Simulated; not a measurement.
# In3Cu: which structure is lowest, part 2 of 3

2 trial structures of In3Cu are relaxed, then compared.

DFT PBE, scalar-relativistic, plane waves, PAW. The steps go on from the part before.

## 3. The relaxation (candidate A)

Changes to input.yaml since step 2:

```diff
@@ -17,3 +17,3 @@
 kpoints:
-  mp_grid: { grid: [3, 3, 4] }
+  mp_grid: { grid: [6, 6, 8] }
 hamiltonian:
@@ -22,3 +22,2 @@
   occupations: { method: gaussian, width: 0.1 }
-  lower_state_search: "off"
 output:
@@ -27 +26,6 @@
   eigenvalues: true
+relax:
+  adjacent_minimum: "off"
+  f_tol: 0.01
+  max_steps: 80
+  cell: { stress_tol: 0.05 }
```

Started as:

```bash
dft run input.yaml --threads 1 --pin off --max-ram 2560MiB --backend cpu --events-out ev --progress --plain --runs-dir out
```

Output:

```text
Warning: RAYON_NUM_THREADS=1 ignored (pool sized by the plan → 1); use --threads N
Engine: dft, aarch64-unknown-linux-gnu
Pseudopotentials: kind: paw
Pseudopotential: In, paw, valence charge 13, recommended cutoff 420 eV (normal), In.paw
Pseudopotential: Cu, paw, valence charge 19, recommended cutoff 420 eV (normal), Cu.paw
Functional definition: PBE
  parameter kappa = 0.804
  parameter beta = 0.06672455060314922
  exchange = pbe_x(kappa = kappa, mu = beta*pi^2/3)
  correlation = pbe_c(beta = beta)
Crystal: 8 atoms, lattice volume = 190.501 Å³
Basis set: ecut = 420 eV, 3681 PW (Γ), exchange–correlation on 96×96×60 points (8 copies of the dense FFT grid, shifted against one another)
Bands: 70, of which v1, the nominal top of the filled ones, is band 58 counted from 1 (57 counted from 0)
Symmetry: 24 space group operations
Space group: P63/mmc (ITA 194), of the structure as read, at distance tolerance 5.8e-5 Å
k-points: 35 of 288
Non-local potential: In, projectors of the file, l = 0: 2, l = 1: 2, l = 2: 2, l = 3: 2
Non-local potential: Cu, projectors of the file, l = 0: 3, l = 1: 2, l = 2: 3, l = 3: 1
PAW form: soft (Blöchl's): semilocal exchange-correlation on the pseudo side does not see the compensation charge
PAW one-centre angular grid: In, 590 points (default); XC on 64 Gauss nodes
PAW one-centre angular grid: Cu, 590 points (default); XC on 64 Gauss nodes
Initial density: superposition of atomic densities (neutral atoms: chi_scale 0, normalization atom), corrected by the library's trained network
Initial wavefunctions: pseudopotential atomic-orbital guess
Functional: x = pbe(κ = 0.804, μ = 0.2195149727645171), c = pbe(β = 0.06672455060314922)
SCF iter   1: F=—  HF=-46836.173830 eV  |F-HF|=—  |Δ(HF+E_count)|=         —  Δρ=1.51e-3  dr2=1.47e-2  ethr=1.77e-3  ⟨swp⟩=6.8  Hψ=9439  notcnv=0  defer=19
preconditioner: auto → Kerker (q_TF=auto, 2.512 Å⁻¹)  [metal: Δε(μ)=0.018 eV  Ē_g=13.160 eV  σ=0.100 eV  W_gap=0.10  n_scr=56 (ndim 8)  ℏωp=26.9 eV  f_vac=0.000  D(μ)=4.42/eV (n_scr^D=26)]
SCF iter   2: F=—  HF=-46836.174184 eV  |F-HF|=—  |Δ(HF+E_count)|=   3.54e-4  Δρ=8.63e-4  dr2=5.10e-3  ethr=1.27e-5  ⟨swp⟩=1.6  Hψ=2926  notcnv=0  defer=25
SCF iter   3: F=—  HF=-46836.173943 eV  |F-HF|=—  |Δ(HF+E_count)|=   2.41e-4  Δρ=3.12e-4  dr2=7.10e-4  ethr=4.40e-6  ⟨swp⟩=2.0  Hψ=2872  notcnv=0  defer=25
SCF iter   4: F=—  HF=-46836.173848 eV  |F-HF|=—  |Δ(HF+E_count)|=   9.52e-5  Δρ=2.10e-4  dr2=1.30e-4  ethr=6.12e-7  ⟨swp⟩=2.0  Hψ=2799  notcnv=0  defer=25
SCF iter   5: F=—  HF=-46836.173839 eV  |F-HF|=—  |Δ(HF+E_count)|=   8.72e-6  Δρ=1.25e-4  dr2=2.88e-5  ethr=1.12e-7  ⟨swp⟩=2.0  Hψ=2949  notcnv=0  defer=25
SCF iter   6: F=—  HF=-46836.173929 eV  |F-HF|=—  |Δ(HF+E_count)|=   8.95e-5  Δρ=2.53e-5  dr2=1.56e-6  ethr=2.48e-8  ⟨swp⟩=2.0  Hψ=4253  notcnv=0  defer=25
SCF iter   7: F=—  HF=-46836.173930 eV  |F-HF|=—  |Δ(HF+E_count)|=   8.97e-7  Δρ=1.49e-5  dr2=5.15e-7  ethr=1.35e-9  ⟨swp⟩=2.0  Hψ=2974  notcnv=0  defer=25
SCF iter   8: F=-46836.173930 eV  HF=-46836.173930 eV  |F-HF|=2.22e-8  |Δ(HF+E_count)|=   6.32e-8  Δρ=2.64e-6  dr2=2.61e-8  ethr=8.62e-11  ⟨swp⟩=8.3  Hψ=10436  notcnv=0
SCF 1 converged in 8 iterations: F = -46836.173930 eV  dr2 = 2.61e-8
relax step   1: F+E_penalty+E_count = -46836.17392957 eV  Δ(F+E_penalty+E_count) = +0.000e0 eV  max|allowed force component| = 9.402e-2 eV/Å  Δτ_max = 0.0000 Å  P = -0.490 GPa  Ω = 190.501 Å³  (8 SCF iters, dr2 threshold 1.00e-7 eV, accepted)
Crystal: 8 atoms, lattice volume = 188.863 Å³
Initial density: handed on by an earlier stage of this run
Initial wavefunctions: those handed on with the density
iter 1 solved again at ethr=4.95e-6 eV; its pass at ethr=3.10e-3 eV (dr2=5.75e-3 eV) is discarded
SCF iter   1: F=—  HF=-46836.180996 eV  |F-HF|=—  |Δ(HF+E_count)|=         —  Δρ=2.03e-3  dr2=5.68e-3  ethr=4.95e-6  ⟨swp⟩=1.7  Hψ=10898  notcnv=0
preconditioner: auto → Kerker (q_TF=auto, 2.515 Å⁻¹)  [metal: Δε(μ)=0.013 eV  Ē_g=13.200 eV  σ=0.100 eV  W_gap=0.08  n_scr=56 (ndim 8)  ℏωp=27.0 eV  f_vac=0.000  D(μ)=3.96/eV (n_scr^D=26)]
SCF iter   2: F=—  HF=-46836.180060 eV  |F-HF|=—  |Δ(HF+E_count)|=   9.36e-4  Δρ=5.07e-4  dr2=6.66e-4  ethr=4.89e-6  ⟨swp⟩=2.0  Hψ=2844  notcnv=0
SCF iter   3: F=—  HF=-46836.179916 eV  |F-HF|=—  |Δ(HF+E_count)|=   1.44e-4  Δρ=3.50e-4  dr2=3.04e-4  ethr=5.75e-7  ⟨swp⟩=2.9  Hψ=4719  notcnv=0
SCF iter   4: F=—  HF=-46836.179973 eV  |F-HF|=—  |Δ(HF+E_count)|=   5.69e-5  Δρ=1.17e-4  dr2=5.80e-5  ethr=2.62e-7  ⟨swp⟩=2.0  Hψ=2841  notcnv=0
SCF iter   5: F=—  HF=-46836.179966 eV  |F-HF|=—  |Δ(HF+E_count)|=   6.44e-6  Δρ=3.66e-5  dr2=7.85e-6  ethr=5.00e-8  ⟨swp⟩=2.0  Hψ=2812  notcnv=0
SCF iter   6: F=—  HF=-46836.179966 eV  |F-HF|=—  |Δ(HF+E_count)|=   5.70e-7  Δρ=1.13e-5  dr2=8.90e-7  ethr=6.77e-9  ⟨swp⟩=2.0  Hψ=2844  notcnv=0
SCF iter   7: F=-46836.179966 eV  HF=-46836.179966 eV  |F-HF|=3.50e-8  |Δ(HF+E_count)|=   6.79e-9  Δρ=4.48e-6  dr2=8.29e-8  ethr=5.32e-10  ⟨swp⟩=5.3  Hψ=8436  notcnv=0
SCF 2 converged in 7 iterations: F = -46836.179966 eV  dr2 = 8.29e-8
relax step   2: F+E_penalty+E_count = -46836.17996570 eV  Δ(F+E_penalty+E_count) = -6.036e-3 eV  max|allowed force component| = 4.289e-2 eV/Å  Δτ_max = 0.0197 Å  P = +0.018 GPa  Ω = 188.863 Å³  energy of the carried Pulay correction = +4.979e-4 eV  (7 SCF iters, dr2 threshold 6.17e-7 eV, accepted)
Crystal: 8 atoms, lattice volume = 188.861 Å³
iter 1 solved again at ethr=1.72e-7 eV; its pass at ethr=3.10e-3 eV (dr2=1.99e-4 eV) is discarded
SCF iter   1: F=—  HF=-46836.181209 eV  |F-HF|=—  |Δ(HF+E_count)|=         —  Δρ=2.80e-4  dr2=1.72e-4  ethr=1.72e-7  ⟨swp⟩=3.0  Hψ=11162  notcnv=0
preconditioner: auto → Kerker (q_TF=auto, 2.515 Å⁻¹)  [metal: Δε(μ)=0.027 eV  Ē_g=13.204 eV  σ=0.100 eV  W_gap=0.15  n_scr=56 (ndim 8)  ℏωp=27.0 eV  f_vac=0.000  D(μ)=4.16/eV (n_scr^D=26)]
SCF iter   2: F=—  HF=-46836.181186 eV  |F-HF|=—  |Δ(HF+E_count)|=   2.35e-5  Δρ=1.34e-4  dr2=5.61e-5  ethr=1.48e-7  ⟨swp⟩=2.0  Hψ=4160  notcnv=0
SCF iter   3: F=—  HF=-46836.181269 eV  |F-HF|=—  |Δ(HF+E_count)|=   8.29e-5  Δρ=3.14e-5  dr2=6.34e-6  ethr=4.83e-8  ⟨swp⟩=2.9  Hψ=4181  notcnv=0
SCF iter   4: F=—  HF=-46836.181268 eV  |F-HF|=—  |Δ(HF+E_count)|=   8.57e-7  Δρ=2.58e-5  dr2=1.27e-6  ethr=5.47e-9  ⟨swp⟩=2.0  Hψ=3009  notcnv=0
SCF iter   5: F=—  HF=-46836.181268 eV  |F-HF|=—  |Δ(HF+E_count)|=   2.30e-7  Δρ=1.07e-5  dr2=1.99e-7  ethr=1.10e-9  ⟨swp⟩=2.0  Hψ=4410  notcnv=0
SCF iter   6: F=-46836.181268 eV  HF=-46836.181268 eV  |F-HF|=1.34e-8  |Δ(HF+E_count)|=   2.48e-8  Δρ=2.63e-6  dr2=2.95e-8  ethr=9.91e-11  ⟨swp⟩=5.2  Hψ=7971  notcnv=0
SCF 3 converged in 6 iterations: F = -46836.181268 eV  dr2 = 2.95e-8
relax step   3: F+E_penalty+E_count = -46836.18126750 eV  Δ(F+E_penalty+E_count) = -1.302e-3 eV  max|allowed force component| = 2.929e-3 eV/Å  Δτ_max = 0.0056 Å  P = +0.008 GPa  Ω = 188.861 Å³  energy of the carried Pulay correction = +4.985e-4 eV  (6 SCF iters, dr2 threshold 1.15e-7 eV, accepted)
Crystal: 8 atoms, lattice volume = 189.026 Å³
iter 1 solved again at ethr=6.18e-8 eV; its pass at ethr=3.10e-3 eV (dr2=7.17e-5 eV) is discarded
SCF iter   1: F=—  HF=-46836.181414 eV  |F-HF|=—  |Δ(HF+E_count)|=         —  Δρ=1.03e-4  dr2=2.52e-5  ethr=6.18e-8  ⟨swp⟩=3.6  Hψ=12391  notcnv=0
preconditioner: auto → Kerker (q_TF=auto, 2.515 Å⁻¹)  [metal: Δε(μ)=0.040 eV  Ē_g=13.203 eV  σ=0.100 eV  W_gap=0.22  n_scr=56 (ndim 8)  ℏωp=27.0 eV  f_vac=0.000  D(μ)=4.21/eV (n_scr^D=26)]
SCF iter   2: F=—  HF=-46836.181447 eV  |F-HF|=—  |Δ(HF+E_count)|=   3.28e-5  Δρ=5.96e-5  dr2=9.85e-6  ethr=2.18e-8  ⟨swp⟩=1.0  Hψ=2450  notcnv=0
SCF iter   3: F=—  HF=-46836.181506 eV  |F-HF|=—  |Δ(HF+E_count)|=   5.85e-5  Δρ=3.48e-5  dr2=2.65e-6  ethr=8.49e-9  ⟨swp⟩=2.0  Hψ=2943  notcnv=0
SCF iter   4: F=—  HF=-46836.181505 eV  |F-HF|=—  |Δ(HF+E_count)|=   4.39e-7  Δρ=1.12e-5  dr2=2.54e-7  ethr=2.28e-9  ⟨swp⟩=2.1  Hψ=3732  notcnv=0
SCF iter   5: F=—  HF=-46836.181505 eV  |F-HF|=—  |Δ(HF+E_count)|=   3.18e-8  Δρ=2.49e-6  dr2=2.87e-8  ethr=2.19e-10  ⟨swp⟩=2.0  Hψ=2984  notcnv=0
SCF iter   6: F=-46836.181505 eV  HF=-46836.181505 eV  |F-HF|=3.57e-9  |Δ(HF+E_count)|=  3.42e-10  Δρ=1.12e-6  dr2=7.32e-9  ethr=1.16e-11  ⟨swp⟩=4.8  Hψ=7816  notcnv=0
SCF 4 converged in 6 iterations: F = -46836.181505 eV  dr2 = 7.32e-9
relax step   4: F+E_penalty+E_count = -46836.18150509 eV  Δ(F+E_penalty+E_count) = -2.376e-4 eV  max|allowed force component| = 5.360e-3 eV/Å  Δτ_max = 0.0011 Å  P = +0.009 GPa  Ω = 189.026 Å³  energy of the carried Pulay correction = +4.482e-4 eV  (6 SCF iters, dr2 threshold 1.35e-8 eV, accepted)
Crystal: 8 atoms, lattice volume = 189.660 Å³
Basis set: ecut = 420 eV, 3669 PW (Γ), exchange–correlation on 96×96×60 points (8 copies of the dense FFT grid, shifted against one another)
iter 1 solved again at ethr=3.54e-7 eV; its pass at ethr=3.10e-3 eV (dr2=4.10e-4 eV) is discarded
SCF iter   1: F=—  HF=-46836.181685 eV  |F-HF|=—  |Δ(HF+E_count)|=         —  Δρ=4.16e-4  dr2=4.00e-4  ethr=3.54e-7  ⟨swp⟩=2.1  Hψ=12938  notcnv=0
preconditioner: auto → Kerker (q_TF=auto, 2.514 Å⁻¹)  [metal: Δε(μ)=0.027 eV  Ē_g=13.196 eV  σ=0.100 eV  W_gap=0.15  n_scr=56 (ndim 8)  ℏωp=27.0 eV  f_vac=0.000  D(μ)=4.34/eV (n_scr^D=26)]
SCF iter   2: F=—  HF=-46836.181653 eV  |F-HF|=—  |Δ(HF+E_count)|=   3.10e-5  Δρ=2.27e-4  dr2=1.39e-4  ethr=3.45e-7  ⟨swp⟩=1.1  Hψ=2456  notcnv=0
SCF iter   3: F=—  HF=-46836.181645 eV  |F-HF|=—  |Δ(HF+E_count)|=   8.26e-6  Δρ=1.71e-4  dr2=6.21e-5  ethr=1.20e-7  ⟨swp⟩=2.0  Hψ=4315  notcnv=0
SCF iter   4: F=—  HF=-46836.181644 eV  |F-HF|=—  |Δ(HF+E_count)|=   1.18e-6  Δρ=3.76e-5  dr2=4.43e-6  ethr=5.35e-8  ⟨swp⟩=2.0  Hψ=2913  notcnv=0
SCF iter   5: F=—  HF=-46836.181719 eV  |F-HF|=—  |Δ(HF+E_count)|=   7.45e-5  Δρ=1.22e-5  dr2=6.35e-7  ethr=3.82e-9  ⟨swp⟩=2.0  Hψ=2780  notcnv=0
SCF iter   6: F=—  HF=-46836.181719 eV  |F-HF|=—  |Δ(HF+E_count)|=   3.34e-8  Δρ=4.99e-6  dr2=1.53e-7  ethr=5.48e-10  ⟨swp⟩=2.0  Hψ=2967  notcnv=0
SCF iter   7: F=—  HF=-46836.181718 eV  |F-HF|=—  |Δ(HF+E_count)|=   1.50e-8  Δρ=2.55e-6  dr2=1.32e-8  ethr=1.32e-10  ⟨swp⟩=2.0  Hψ=3080  notcnv=0
SCF iter   8: F=—  HF=-46836.181718 eV  |F-HF|=—  |Δ(HF+E_count)|=  6.55e-10  Δρ=7.34e-7  dr2=1.37e-9  ethr=1.14e-11  ⟨swp⟩=2.0  Hψ=4479  notcnv=0
SCF iter   9: F=—  HF=-46836.181718 eV  |F-HF|=—  |Δ(HF+E_count)|=  8.73e-11  Δρ=1.70e-7  dr2=7.47e-11  ethr=1.00e-12  ⟨swp⟩=3.5  Hψ=9988  notcnv=0
SCF iter  10: F=-46836.181718 eV  HF=-46836.181718 eV  |F-HF|=0.00e0  |Δ(HF+E_count)|=  2.91e-11  Δρ=6.71e-8  dr2=1.17e-11  ethr=1.00e-12  ⟨swp⟩=4.0  Hψ=7265  notcnv=0
SCF 5 converged in 10 iterations: F = -46836.181718 eV  dr2 = 1.17e-11
relax step   5: F+E_penalty+E_count = -46836.18171849 eV  Δ(F+E_penalty+E_count) = -2.134e-4 eV  max|allowed force component| = 3.608e-3 eV/Å  Δτ_max = 0.0056 Å  P = +0.007 GPa  Ω = 189.660 Å³  energy of the carried Pulay correction = +2.552e-4 eV  (10 SCF iters, accepted)
Initial wavefunctions: pseudopotential atomic-orbital guess (no wavefunctions were taken with the density)
iter 1 solved again at ethr=1.54e-7 eV; its pass at ethr=3.10e-3 eV (dr2=1.78e-4 eV) is discarded
SCF iter   1: F=—  HF=-46836.181236 eV  |F-HF|=—  |Δ(HF+E_count)|=         —  Δρ=9.03e-5  dr2=4.11e-7  ethr=1.54e-7  ⟨swp⟩=3.1  Hψ=15596  notcnv=0
preconditioner: auto → Kerker (q_TF=auto, 2.514 Å⁻¹)  [metal: Δε(μ)=0.027 eV  Ē_g=13.194 eV  σ=0.100 eV  W_gap=0.15  n_scr=56 (ndim 8)  ℏωp=27.0 eV  f_vac=0.000  D(μ)=4.35/eV (n_scr^D=26)]
SCF iter   2: F=—  HF=-46836.181407 eV  |F-HF|=—  |Δ(HF+E_count)|=   1.71e-4  Δρ=4.60e-5  dr2=1.26e-7  ethr=3.54e-10  ⟨swp⟩=2.1  Hψ=4130  notcnv=0
SCF iter   3: F=—  HF=-46836.181438 eV  |F-HF|=—  |Δ(HF+E_count)|=   3.05e-5  Δρ=4.53e-6  dr2=1.53e-8  ethr=1.08e-10  ⟨swp⟩=2.2  Hψ=3289  notcnv=0
SCF iter   4: F=—  HF=-46836.181438 eV  |F-HF|=—  |Δ(HF+E_count)|=   6.43e-8  Δρ=6.12e-7  dr2=4.63e-10  ethr=1.32e-11  ⟨swp⟩=2.1  Hψ=4431  notcnv=0
SCF iter   5: F=—  HF=-46836.181438 eV  |F-HF|=—  |Δ(HF+E_count)|=  3.64e-10  Δρ=2.96e-7  dr2=8.03e-11  ethr=1.00e-12  ⟨swp⟩=2.0  Hψ=4172  notcnv=0
SCF iter   6: F=-46836.181438 eV  HF=-46836.181438 eV  |F-HF|=1.46e-11  |Δ(HF+E_count)|=  1.75e-10  Δρ=9.40e-8  dr2=1.50e-11  ethr=1.00e-12  ⟨swp⟩=4.6  Hψ=7398  notcnv=0
SCF 6 converged in 6 iterations: F = -46836.181438 eV  dr2 = 1.50e-11
relax step   6: F+E_penalty+E_count = -46836.18143766 eV  Δ(F+E_penalty+E_count) = +2.808e-4 eV  max|allowed force component| = 3.635e-3 eV/Å  Δτ_max = 0.0000 Å  P = +0.008 GPa  Ω = 189.660 Å³  stress off target by 1.11e-2 GPa  SCF on the basis re-selected at this cell (its energy is not comparable with the rows above)  (6 SCF iters)
basis re-selected at this cell: Δ(F+E_penalty+E_count) = +2.808e-4 eV, ΔP = +0.001 GPa vs the last step (what re-selecting the basis moved, of the pressure what is left beyond the Pulay correction that the steps carried, after the strain that the cell walked since its last selection, with what the two solves' SCF thresholds leave and, on support functions, any second-order correction that the steps lacked; it is no measure of the basis error at this ecutwfc). This SCF's stress stands 1.11e-2 GPa from its target on what of the cell is left free (relax.cell.stress_tol is 5.00e-2 GPa) and its largest allowed force component is 3.63e-3 eV/Å (relax.f_tol is 1.00e-2 eV/Å): within both
SCF converged after 6 iterations
Free energy (F): -46836.181438 eV
Harris-Foulkes:  -46836.181438 eV  (|F-HF|=1.46e-11)
Internal energy: -46836.159677 eV  (E = F + TS)
E sigma→0 (E₀):  -46836.170558 eV
Entropy (-TS):   -0.021760 eV (-2.720 meV/atom)
Fermi energy:    10.376942 eV
--- Per-component energies (eV) ---
  E_band       = -1087.056893
  E_kinetic    = 2048.311529
  E_local      = -17706.168720  (includes V_loc(G=0)·N_el)
  E_nonlocal   = 2988.212328
  E_hartree    = 7565.661113
  E_xc         = -1470.730843
  E_vxc        = -825.448172  (∫ρ·V_xc dr)
  E_paw        = -28252.824694  (= ΣΔE_a)
  E_vpaw       = -2723.286746  (= ΣTr[D̂ρ^β])
  E_aug_tail   = 0.000707  (compensation charges beyond the density's cutoff)
  E_ewald      = -12008.621098
  E_smearing   = -0.021760  (= −TS)
  E_closure    = -0.000000  (closes the sum)
  Σ components = -46836.181438   (vs F -46836.181438, Δ=0.00e0)
--- Forces (eV/Å), atoms counted from 1 ---
  atom   1  In    -0.00314758    -0.00181725     0.00000000
  atom   2  In     0.00314758    -0.00181725     0.00000000
  atom   3  In    -0.00000000     0.00363451     0.00000000
  atom   4  In     0.00314758     0.00181725     0.00000000
  atom   5  In    -0.00314758     0.00181725     0.00000000
  atom   6  In     0.00000000    -0.00363451     0.00000000
  atom   7  Cu    -0.00000000     0.00000000     0.00000000
  atom   8  Cu     0.00000000    -0.00000000     0.00000000
  max |Σ_I F_I| component: 1.17e-17 eV/Å
--- Stress (GPa, compression-positive) ---
        0.005989      -0.000000       0.000000
       -0.000000       0.005989       0.000000
        0.000000       0.000000       0.011073
  P = ⅓ Tr σ = 0.0077 GPa (0.077 kbar)
--- Band table (eV; the first three rows and the last of 35) ---
  k-point 0: bands = ["-102.0628", "-102.0628", "-59.5084", "-59.5084", "-59.4206", "-59.4206", "-59.4206", "-59.4206", "-4.4189", "-4.4189", "-4.4149", "-4.4017", "-4.3827", "-4.3498", "-4.3440", "-4.3440", "-4.2590", "-4.2590", "-4.2506", "-4.2506", "-4.2215", "-4.1206", "-4.1206", "-4.1038", "-4.1038", "-4.0666", "-4.0549", "-4.0366", "-4.0347", "-4.0347", "-4.0073", "-4.0073", "-3.9687", "-3.9687", "-3.9218", "-3.9161", "-3.9161", "-3.8056", "1.0512", "4.7724", "4.7724", "4.8097", "5.6355", "5.6355", "6.3560", "7.6017", "7.6017", "7.6212", "7.6212", "7.8100", "7.8100", "7.9144", "7.9623", "8.0300", "8.0300", "9.1813", "11.1093", "12.8844", "13.0099", "13.0099", "13.0760", "13.0760", "13.1918", "13.6523", "13.6523", "14.5742", "14.5742", "14.7503", "15.0436", "15.1716"]
  k-point 1: bands = ["-102.0628", "-102.0628", "-59.5085", "-59.5085", "-59.4206", "-59.4206", "-59.4206", "-59.4206", "-4.4100", "-4.4100", "-4.4067", "-4.3871", "-4.3860", "-4.3487", "-4.3487", "-4.3256", "-4.2571", "-4.2571", "-4.2487", "-4.2487", "-4.2236", "-4.1110", "-4.1110", "-4.1091", "-4.1091", "-4.0950", "-4.0598", "-4.0388", "-4.0388", "-4.0316", "-4.0064", "-4.0064", "-3.9772", "-3.9772", "-3.9221", "-3.9134", "-3.9134", "-3.8210", "1.1809", "4.8698", "4.8886", "4.8886", "5.7359", "5.7359", "6.4939", "7.5688", "7.5688", "7.6494", "7.6494", "7.8108", "7.8108", "7.8253", "7.9727", "8.0312", "8.0312", "8.1296", "11.5476", "11.5476", "11.9802", "12.4890", "12.5525", "12.5525", "13.0517", "13.5502", "13.7183", "13.7183", "15.0819", "15.0819", "16.3975", "16.8070"]
  k-point 2: bands = ["-102.0628", "-102.0628", "-59.5085", "-59.5085", "-59.4206", "-59.4206", "-59.4206", "-59.4206", "-4.3876", "-4.3876", "-4.3845", "-4.3794", "-4.3534", "-4.3534", "-4.3407", "-4.2846", "-4.2520", "-4.2520", "-4.2515", "-4.2515", "-4.2225", "-4.1522", "-4.1308", "-4.1308", "-4.0838", "-4.0838", "-4.0789", "-4.0479", "-4.0479", "-4.0409", "-4.0006", "-4.0006", "-3.9881", "-3.9881", "-3.9227", "-3.9164", "-3.9164", "-3.8582", "1.5706", "4.8454", "5.2295", "5.2295", "6.0005", "6.0005", "6.7997", "6.8802", "7.4892", "7.4892", "7.7614", "7.7614", "7.8029", "7.8029", "7.9203", "8.0018", "8.0358", "8.0358", "9.9671", "9.9671", "10.4145", "11.1320", "11.1320", "11.8222", "13.5464", "14.0713", "14.0713", "14.9465", "16.1029", "16.1029", "17.1379", "17.3804"]
  k-point 34: bands = ["-102.0628", "-102.0628", "-59.5085", "-59.5085", "-59.4206", "-59.4206", "-59.4206", "-59.4206", "-4.3740", "-4.3740", "-4.3649", "-4.3649", "-4.3006", "-4.3006", "-4.2384", "-4.2384", "-4.1956", "-4.1956", "-4.1954", "-4.1954", "-4.1494", "-4.1494", "-4.1488", "-4.1488", "-4.1179", "-4.1179", "-4.0910", "-4.0910", "-4.0896", "-4.0896", "-4.0686", "-4.0686", "-4.0308", "-4.0308", "-3.9473", "-3.9473", "-3.9316", "-3.9316", "3.9939", "3.9939", "4.6795", "4.6795", "5.0370", "5.0370", "7.4719", "7.4719", "7.4965", "7.4965", "7.6224", "7.6224", "7.7257", "7.7257", "7.8896", "7.8896", "8.9143", "8.9143", "9.2043", "9.2043", "10.8614", "10.8614", "12.5853", "12.5853", "13.1754", "13.1754", "13.3782", "13.3782", "14.3777", "14.3777", "14.5695", "14.5695"]
--- Relaxed structure (5 steps of the walk, 5 accepted, 1 SCFs on fresh bases) ---
  F+E_penalty+E_count = -46836.18143766 eV   max|allowed force component| = 3.635e-3 eV/Å   (the final SCF, on the basis selected at the relaxed cell)
  cell:  # Å, volume = 189.6598 Å³
    - [7.07541503793548, 2.8981546131478475e-11, 0.0]
    - [-3.537707518992838, 6.1274891651560734, 0.0]
    - [0.0, 0.0, 4.3746240936576015]
  atoms:
    - { symbol: In, position: [0.364409598809106, 0.18220479940455298, 0.7500000000000001] }
    - { symbol: In, position: [0.8177952005954473, 0.182204799404553, 0.7500000000000001] }
    - { symbol: In, position: [0.817795200595447, 0.635590401190894, 0.7500000000000001] }
    - { symbol: In, position: [0.6355904011908942, 0.8177952005954469, 0.25] }
    - { symbol: In, position: [0.18220479940455306, 0.8177952005954471, 0.25] }
    - { symbol: In, position: [0.18220479940455298, 0.36440959880910595, 0.25] }
    - { symbol: Cu, position: [0.6666666666666667, 0.33333333333333337, 0.25] }
    - { symbol: Cu, position: [0.33333333333333337, 0.6666666666666666, 0.7500000000000001] }
```

Run time: 4.2 min. Hardware: 1 thread of Arm Neoverse V1, shared host; peak memory 0.65 GiB.

The steps of the relaxation:

| step | E - E(step 1) (eV/cell) | largest force component (eV/Å) | pressure (GPa) | volume (Å³) |
| --- | --- | --- | --- | --- |
| 1 | 0.0000 | 0.0940 | -0.49 | 190.50 |
| 2 | -0.0060 | 0.0429 | 0.02 | 188.86 |
| 3 | -0.0073 | 0.0029 | 0.01 | 188.86 |
| 4 | -0.0076 | 0.0054 | 0.01 | 189.03 |
| 5 | -0.0078 | 0.0036 | 0.01 | 189.66 |
| 6 | -0.0075 | 0.0036 | 0.01 | 189.66 |

Step 1 is the start. Step 6 repeats the geometry before it on a plane-wave basis chosen anew for that cell, so its energy need not be comparable with the rows above.

|  | before | after | change |
| --- | --- | --- | --- |
| a (Å) | 7.048 | 7.075 | +0.4 % |
| b (Å) | 7.048 | 7.075 | +0.4 % |
| c (Å) | 4.429 | 4.375 | -1.2 % |
| volume (Å³/atom) | 23.81 | 23.71 | -0.4 % |
| shortest distance (Å) | 2.896 | 2.866 | -1.0 % |
| space group (0.01 Å) | P6_3/mmc | P6_3/mmc | same |

The run keeps the 24 symmetry operations of the start, so it could not have lowered the symmetry.

[end of part 2 of 3]
